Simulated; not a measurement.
A run of the program:

input.yaml

```yaml
crystal:
  lattice:
    - [1.5884150164, 0.9170718373, 5.1899650996]
    - [-1.5884150164, 0.9170718373, 5.1899650996]
    - [0.0, -1.8341436746, 5.1899650996]
  atoms:
    - { symbol: Nb, position: [0.256596, 0.256596, 0.256596] }
    - { symbol: Nb, position: [0.743404, 0.743404, 0.743404] }
    - { symbol: "N", position: [0.5, 0.5, 0.5] }
    - { symbol: C, position: [0.0, 0.0, 0.0] }
hamiltonian:
  xc: pbesol
  pseudopotentials: { kind: paw }
kpoints:
  mp_grid: { grid: [10, 10, 10] }
scf:
  occupations: { method: fermi_dirac, width: 0.05 }
output:
  forces: true
  stress: true
  eigenvalues: true
  write_density: true
  write_potential: true
  elf: true
  volumetric_format: npy
relax:
  f_tol: 0.01
  max_steps: 40
  cell: { stress_tol: 0.05, p_target: 20.0 }
```

Potentials or basis: built-in PAW.

The run is started by

```sh
$ dft run input.yaml --threads 2 --pin off --max-ram 5632MiB --backend cpu --events-out ev --progress --plain --runs-dir out
```

Hardware: 2 threads of AMD EPYC 9R45 96-Core Processor (Zen 5) (shared host).

**Question.** Estimate the wall time of this run.

**Answer.** Wall time 10 s on 2 threads of AMD EPYC 9R45 96-Core Processor (Zen 5) (shared host), peak memory 0.49 GiB. Counts: scf iterations 50, plane waves 803, k points 116, bands 22, ion steps 8.
